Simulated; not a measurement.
**C2H5AlO: a short trajectory**

What does C2H5AlO do in its first 30 fs with a Nosé-Hoover thermostat, with the temperature set to 700 K?

Program: an electronic-structure code, Gaussian basis. Level of theory: revPBE/def2-SVP with D4 dispersion. These are calculated values, not measurements.

## (1) The relaxed structure

The geometry comes from an earlier relaxation with PBE0-D4 in a triple-zeta def2 set; it is a stationary point, not always the lowest conformer.

9 atoms, charge 0, spin multiplicity 1.

Atoms are counted from 1 here; the program's logs count them from 0.

Bond lengths: C1–C2 1.474 Å, C1–H5 1.092 Å, C1–H6 1.094 Å, C1–H7 1.094 Å, C2–O3 1.260 Å, C2–Al4 1.940 Å, O3–Al4 1.933 Å, Al4–H8 1.581 Å, Al4–H9 1.581 Å. Angles: C2–C1–H5 112.3°, C2–C1–H6 108.6°, C2–C1–H7 108.5°, H5–C1–H6 110.7°, H5–C1–H7 110.6°, H6–C1–H7 105.9°, C1–C2–O3 120.3°, C1–C2–Al4 169.0°, O3–C2–Al4 70.7°, C2–O3–Al4 71.3°, C2–Al4–O3 38.0°, C2–Al4–H8 117.3°, C2–Al4–H9 117.3°, O3–Al4–H8 113.0°, O3–Al4–H9 113.1°, H8–Al4–H9 125.1°.

## (2) The run

The input, in.yaml:

```yaml
crystal:
  periodic: [false, false, false]
  atoms:
    - {symbol: C, position_ang: [0.570684, 1.345401, -0.537125]}
    - {symbol: C, position_ang: [0.076226, 0.038768, -0.066281]}
    - {symbol: O, position_ang: [0.533642, -1.027600, -0.557004]}
    - {symbol: Al, position_ang: [-0.791750, -1.478892, 0.775605]}
    - {symbol: H, position_ang: [1.337868, 1.245396, -1.308471]}
    - {symbol: H, position_ang: [0.956621, 1.903294, 0.321518]}
    - {symbol: H, position_ang: [-0.279288, 1.924010, -0.912083]}
    - {symbol: H, position_ang: [-0.158460, -2.024734, 2.117127]}
    - {symbol: H, position_ang: [-2.156945, -1.971942, 0.149615]}
basis:
  gaussian: {orbitals: def2-SVP}
hamiltonian: {xc: {name: revPBE}, dispersion: d4}
md: {timestep: 1 fs, n_steps: 30, ensemble: nvt_nose_hoover, temperature: 700, initial_velocities: maxwell_boltzmann, seed: 66}
```

Command:

```sh
dft run in.yaml --threads 2 --pin off --events-out ev --progress --plain --max-ram 4352MiB
```

What it wrote (excerpt; [...] marks lines left out):

```text
Functional definition: revPBE
  name "revPBE"
  cite "Zhang & Yang, Phys. Rev. Lett. 80, 890 (1998) doi:10.1103/PhysRevLett.80.890"
  cite "Perdew, Burke & Ernzerhof, Phys. Rev. Lett. 77, 3865 (1996) doi:10.1103/PhysRevLett.77.3865"
[...]
942 factors; their error is unknown
[...]
mean field -10790.88599125 eV, -396.5577458532 hartree, gradient 5.6e-5 eV, S^2 0.000000; 0 other end points of the search recorded, 0 dependent functions left out
[...]
reference -10790.88604254 eV, -396.5577477379 hartree; 19, 19 occupied and 66, 66 virtual orbitals, 942 factors
md step     0: t =     0.00 fs  T =   700.0 K  F+E_penalty+E_count = -10791.35217704 eV  E_kin = 0.633374 eV  conserved = -10790.71880305 eV  (25 SCF iters)
[...]
md step     7: t =     7.00 fs  T =   390.5 K  F+E_penalty+E_count = -10791.06824963 eV  E_kin = 0.353360 eV  conserved = -10790.71521231 eV  (30 SCF iters, 5 dispersion substeps)
[...]
md step    14: t =    14.00 fs  T =   245.0 K  F+E_penalty+E_count = -10790.93312480 eV  E_kin = 0.221709 eV  conserved = -10790.71318723 eV  (30 SCF iters, 5 dispersion substeps)
[...]
md step    21: t =    21.00 fs  T =   350.6 K  F+E_penalty+E_count = -10791.02930741 eV  E_kin = 0.317266 eV  conserved = -10790.71643547 eV  (29 SCF iters, 5 dispersion substeps)
[...]
md step    28: t =    28.00 fs  T =   403.7 K  F+E_penalty+E_count = -10791.07117307 eV  E_kin = 0.365295 eV  conserved = -10790.71604451 eV  (30 SCF iters, 5 dispersion substeps)
[...]
md step    29: t =    29.00 fs  T =   362.6 K  F+E_penalty+E_count = -10791.03150305 eV  E_kin = 0.328057 eV  conserved = -10790.71451752 eV  (31 SCF iters, 5 dispersion substeps)
[...]
md step    30: t =    30.00 fs  T =   332.9 K  F+E_penalty+E_count = -10791.00196020 eV  E_kin = 0.301191 eV  conserved = -10790.71269537 eV  (28 SCF iters, 5 dispersion substeps)
Total energy: -10791.00201099 eV, -396.5620095001 hartree
Atom 0 at     0.478601     1.351744    -0.553220 Å, force    -0.153171     0.069225    -2.278037 eV/Å
Atom 1 at     0.294874     0.008798     0.027209 Å, force    -1.048002    -0.782394    -0.278626 eV/Å
Atom 2 at     0.583335    -1.049562    -0.618357 Å, force     0.206328    -0.216450     0.122626 eV/Å
Atom 3 at    -0.841008    -1.458158     0.790246 Å, force     0.962180    -0.020764     0.933020 eV/Å
Atom 4 at     1.060177     1.476354    -1.537347 Å, force    -0.410214    -0.727691     0.822172 eV/Å
Atom 5 at     0.958409     2.003260     0.138199 Å, force     0.214442     1.217639     1.236144 eV/Å
Atom 6 at    -0.583192     1.679506    -0.797726 Å, force     0.692493     0.078938     0.506241 eV/Å
Atom 7 at    -0.559500    -2.283952     2.201286 Å, force     0.168542     0.398554    -0.635497 eV/Å
Atom 8 at    -2.154451    -1.724039     0.022981 Å, force    -0.632599    -0.017058    -0.428043 eV/Å
Dipole moment:     0.125589     0.526808    -0.100796 e Å
```

Wall time 38 s (2 threads of Arm Neoverse V1, shared host).

## (3) The trajectory

Every 2 steps, with energies from the start:

```csv
time (fs),T (K),potential (meV),conserved (meV),Al4–H9 (Å)
0.0,700,0.0,0.00,1.581
2.0,603,92.0,3.99,1.642
4.0,481,203.0,4.85,1.686
6.0,418,258.7,3.65,1.695
8.0,365,308.8,5.13,1.666
10.0,382,290.5,2.25,1.609
12.0,339,331.0,2.88,1.549
14.0,245,419.1,5.62,1.515
16.0,252,411.3,3.80,1.529
18.0,268,397.8,3.56,1.582
20.0,301,370.5,5.21,1.642
22.0,383,293.6,1.80,1.683
24.0,393,289.3,4.94,1.689
26.0,430,254.9,2.67,1.657
28.0,404,281.0,2.76,1.601
30.0,333,350.2,6.11,1.544
```

Positions (Å) and forces (eV/Å) at 30.0 fs:

```xyz
9

C     0.479    1.352   -0.553   -0.153    0.069   -2.278
C     0.295    0.009    0.027   -1.048   -0.782   -0.279
O     0.583   -1.050   -0.618    0.206   -0.216    0.123
Al   -0.841   -1.458    0.790    0.962   -0.021    0.933
H     1.060    1.476   -1.537   -0.410   -0.728    0.822
H     0.958    2.003    0.138    0.214    1.218    1.236
H    -0.583    1.680   -0.798    0.692    0.079    0.506
H    -0.559   -2.284    2.201    0.169    0.399   -0.635
H    -2.154   -1.724    0.023   -0.633   -0.017   -0.428
```

## (4) Outcome

```
                              quantity                          value
                                length             30 steps of 1.0 fs
     temperature, first and last frame                     700, 333 K
              temperature, second half  mean 343 K, from 239 to 430 K
                swing of the potential                        424 meV
largest change of the conserved energy                       6.11 meV
                       range of Al4–H9               1.515 to 1.696 Å
```

What this shows: From 700 K at the start the temperature swings between 239 and 700 K: with 9 atoms it has no steady value yet; starting near a minimum, about half of the kinetic energy flows into the potential. The conserved energy moves by 6.11 meV, 1.4 % of the potential's swing, so the step is short enough for this stretch. Al4–H9 swings most, by 0.18 Å; no bond breaks. A run of 30 fs gives no averages.
